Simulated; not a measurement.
# AlAsH₃+ (triplet): one geometry, many settings

Aim: run AlAsH₃+ (triplet) at one geometry under a spread of methods and options, and see what each costs and gives.

Program: an electronic-structure code, Gaussian basis. Level of theory: the settings change from run to run. These are calculated values, not measurements.

18 further runs of the same task are left out: 7 that didn't finish, 11 set aside as unsound or not needed. Runs told in other sessions of the task aren't counted.

## (1) The system

The geometry is a PBE0/def2-TZVP stationary point (not a proven minimum) of the parent state, kept for this charge and spin. No spin-orbit coupling is included. The filled d shell of As may be among the frozen orbitals whatever the setting's name suggests.

5 atoms, charge 1, spin multiplicity 3.

Atoms are counted from 1 here; the program's logs count them from 0.

Bond lengths: Al1–As2 2.457 Å, Al1–H3 1.608 Å, As2–H4 1.527 Å, As2–H5 1.521 Å. Angles: As2–Al1–H3 115.1°, Al1–As2–H4 88.1°, Al1–As2–H5 93.5°, H4–As2–H5 92.9°.

## (2) MRCISD+Q(2,4)/STO-3G

File in.yaml:

```yaml
crystal:
  periodic: [false, false, false]
  atoms:
    - {symbol: Al, position_ang: [0.030968, -0.131818, 1.790177]}
    - {symbol: As, position_ang: [-0.036900, 0.036215, -0.659781]}
    - {symbol: H, position_ang: [-0.046103, 1.270326, 2.572815]}
    - {symbol: H, position_ang: [1.257138, 0.843580, -0.588998]}
    - {symbol: H, position_ang: [0.702801, -1.277219, -0.862641]}
basis:
  gaussian: {orbitals: STO-3G}
total_charge: 1
magnetization: {spin_polarized: false, initial_magnetization: 2}
correlation: {method: fic_mrcisd_q, electrons: outside_noble_gas, active_space: {window: {electrons: 2, orbitals: 4}}}
accuracy: high
```

The run is started by

```sh
> dft run in.yaml --threads 1 --pin off --events-out ev --progress --plain --max-ram 2393MiB
```

Standard output (excerpt; [...] marks lines left out):

```text
Functional definition: HF
  name "HF"
  cite "Fock, Z. Phys. 61, 126 (1930) doi:10.1007/BF01340294"
  parent pbe
[...]
447 factors; integrals over basis functions are off by at most 1.2e-8 eV
[...]
mean field -66662.40835072 eV, -2449.7983214857 hartree, gradient 6.2e-8 eV, S^2 2.000000; 0 other end points of the search recorded, 0 dependent functions left out
reference -66662.40835072 eV, -2449.7983214857 hartree; 25, 23 occupied and 5, 7 virtual orbitals, 447 factors
state -66662.41127580 eV, -2449.7984289805 hartree
contracted CI cycle   1: correlation 0.00000000 eV, 0.0000000000 hartree, residual 7.92e0 eV
contracted CI cycle   2: correlation -1.95088495 eV, -0.0716936997 hartree, residual 1.48e0 eV
contracted CI cycle   3: correlation -2.03235945 eV, -0.0746878321 hartree, residual 4.57e-1 eV
contracted CI cycle   4: correlation -2.04207860 eV, -0.0750450042 hartree, residual 2.14e-1 eV
contracted CI cycle   5: correlation -2.04403927 eV, -0.0751170577 hartree, residual 9.16e-2 eV
contracted CI cycle   6: correlation -2.04437827 eV, -0.0751295156 hartree, residual 3.47e-2 eV
contracted CI cycle   7: correlation -2.04442472 eV, -0.0751312226 hartree, residual 1.35e-2 eV
contracted CI cycle   8: correlation -2.04443268 eV, -0.0751315152 hartree, residual 6.02e-3 eV
contracted CI cycle   9: correlation -2.04443400 eV, -0.0751315637 hartree, residual 2.20e-3 eV
contracted CI cycle  10: correlation -2.04443415 eV, -0.0751315693 hartree, residual 6.90e-4 eV
contracted CI cycle  11: correlation -2.04443417 eV, -0.0751315698 hartree, residual 2.11e-4 eV
contracted CI cycle  12: correlation -2.04443417 eV, -0.0751315699 hartree, residual 6.95e-5 eV
contracted CI cycle  13: correlation -2.04443417 eV, -0.0751315699 hartree, residual 2.46e-5 eV
contracted CI cycle  14: correlation -2.04443417 eV, -0.0751315699 hartree, residual 8.22e-6 eV
contracted CI cycle  15: correlation -2.04443417 eV, -0.0751315699 hartree, residual 2.71e-6 eV
state -66662.41127580 eV, -2449.7984289805 hartree; corrected -66664.62164024 eV, -2449.8796583752 hartree
Total energy: -66664.62164024 eV, -2449.8796583752 hartree
```

Run time: 1.6 s. Hardware: 1 thread of Arm Neoverse V1, shared host.

From the report: 16 determinants; active occupations 1.00, 1.00, 0.00, 0.00.

## (3) CCSD on UHF/6-31G*

Changes to in.yaml since step 2:

```diff
@@ -9,6 +9,5 @@
 basis:
-  gaussian: {orbitals: STO-3G}
+  gaussian: {orbitals: "6-31G*"}
 total_charge: 1
-magnetization: {spin_polarized: false, initial_magnetization: 2}
-correlation: {method: fic_mrcisd_q, electrons: outside_noble_gas, active_space: {window: {electrons: 2, orbitals: 4}}}
-accuracy: high
+magnetization: {spin_polarized: true, initial_magnetization: 2}
+correlation: {method: ccsd, electrons: valence}
```

Same command.

Standard output (excerpt; [...] marks lines left out):

```text
Functional definition: HF
  name "HF"
  cite "Fock, Z. Phys. 61, 126 (1930) doi:10.1007/BF01340294"
  parent pbe
[...]
592 factors; integrals over basis functions are off by at most 1.1e-3 eV
[...]
mean field -67408.55345036 eV, -2477.2186481421 hartree, gradient 1.2e-6 eV, S^2 2.026899; 4 other end points of the search recorded, 0 dependent functions left out
determinant -67408.55345036 eV, -2477.2186481421 hartree, with singles and doubles -67416.63734443 eV, -2477.5157257696 hartree
determinant -67406.66269688 eV, -2477.1491642332 hartree, with singles and doubles -67414.98963168 eV, -2477.4551734432 hartree
determinant -67406.19345430 eV, -2477.1319198866 hartree, with singles and doubles -67414.45835046 eV, -2477.4356492185 hartree
14 core orbitals not correlated: weight in the atoms' cores, before any rotation towards them, 1.000 or more for the frozen orbitals, at most 0.000 for the correlated occupied ones
reference -67408.55345036 eV, -2477.2186481421 hartree; 11, 9 occupied and 35, 37 virtual orbitals, 592 factors
second order -7.52303377 eV of doubles, -0.00000000 eV of singles
cycle   1  -8.08115207 eV  change    2.7e-3 eV  update   3.1e-3
[...]
cycle   9  -8.08418460 eV  change    9.4e-6 eV  update   1.3e-5
Total energy: -67416.63763496 eV, -2477.5157364464 hartree
```

It took 8 s on 1 thread of Arm Neoverse V1, shared host.

From the report: ⟨S²⟩ of the determinant 2.027 (pure triplet: 2.00); correlation -8.0842 eV; T1 0.021; largest double amplitude 0.03.

## (4) MP2 on ROHF/6-31G*

Changes to in.yaml since step 3:

```diff
@@ -11,3 +11,5 @@
 total_charge: 1
-magnetization: {spin_polarized: true, initial_magnetization: 2}
-correlation: {method: ccsd, electrons: valence}
+magnetization: {spin_polarized: false, initial_magnetization: 2}
+correlation: {method: mp2, electrons: outside_noble_gas}
+scf: {lower_state_search: full}
+output: {forces: true}
```

Same command.

Standard output (excerpt; [...] marks lines left out):

```text
Functional definition: HF
  name "HF"
  cite "Fock, Z. Phys. 61, 126 (1930) doi:10.1007/BF01340294"
  parent pbe
[...]
592 factors; integrals over basis functions are off by at most 1.1e-3 eV
[...]
mean field -67408.40152312 eV, -2477.2130649190 hartree, gradient 2.6e-6 eV, S^2 2.000000; 5 other end points of the search recorded, 0 dependent functions left out
[...]
19 core orbitals not correlated: weight in the atoms' cores, before any rotation towards them, 1.000 or more for the frozen orbitals, at most 0.000 for the correlated occupied ones
reference -67408.40152312 eV, -2477.2130649190 hartree; 6, 4 occupied and 35, 37 virtual orbitals, 592 factors
second order -3.15019961 eV of doubles, -0.07385202 eV of singles
[...]
Total energy: -67411.62557475 eV, -2477.3315466312 hartree
Atom 0 at     0.030968    -0.131818     1.790177 Å, force    -0.459564    -0.243954     2.027858 eV/Å
Atom 1 at    -0.036900     0.036215    -0.659781 Å, force     0.671746     0.069717    -0.593253 eV/Å
Atom 2 at    -0.046103     1.270326     2.572815 Å, force     0.060731    -0.043266    -0.431067 eV/Å
Atom 3 at     1.257138     0.843580    -0.588998 Å, force    -0.116313     0.215060    -0.550813 eV/Å
Atom 4 at     0.702801    -1.277219    -0.862641 Å, force    -0.156599     0.002444    -0.452725 eV/Å
Dipole moment:     0.090833    -0.078196     0.390467 e Å
```

It took 4.8 s on 1 thread of Arm Neoverse V1, shared host.

## (5) The runs in one table

| level | correlated | functions | energy (eV) | time |
| --- | --- | --- | --- | --- |
| MRCISD+Q(2,4)/STO-3G | outside noble gas | 30 | -66664.6216 | 1.6 s |
| CCSD on UHF/6-31G* | valence | 60 | -67416.6376 | 8 s |
| MP2 on ROHF/6-31G* | outside noble gas | 60 | -67411.6256 | 4.8 s |

## (6) What came out

| quantity | value |
| --- | --- |
| runs | 3 |
| quickest | MRCISD+Q(2,4)/STO-3G, 1.6 s |
| slowest | CCSD on UHF/6-31G*, 8 s |

Total energies in different bases, with other cores or another treatment of relativity can't be set against each other. «valence» and «outside noble gas» are the program's key words; the logs give how many orbitals each freezes, and for Ga to Kr the 3d shell needn't follow the word's plain sense. CCSD on UHF/6-31G* took 5 times as long as MRCISD+Q(2,4)/STO-3G; the jobs differ in more than the method.
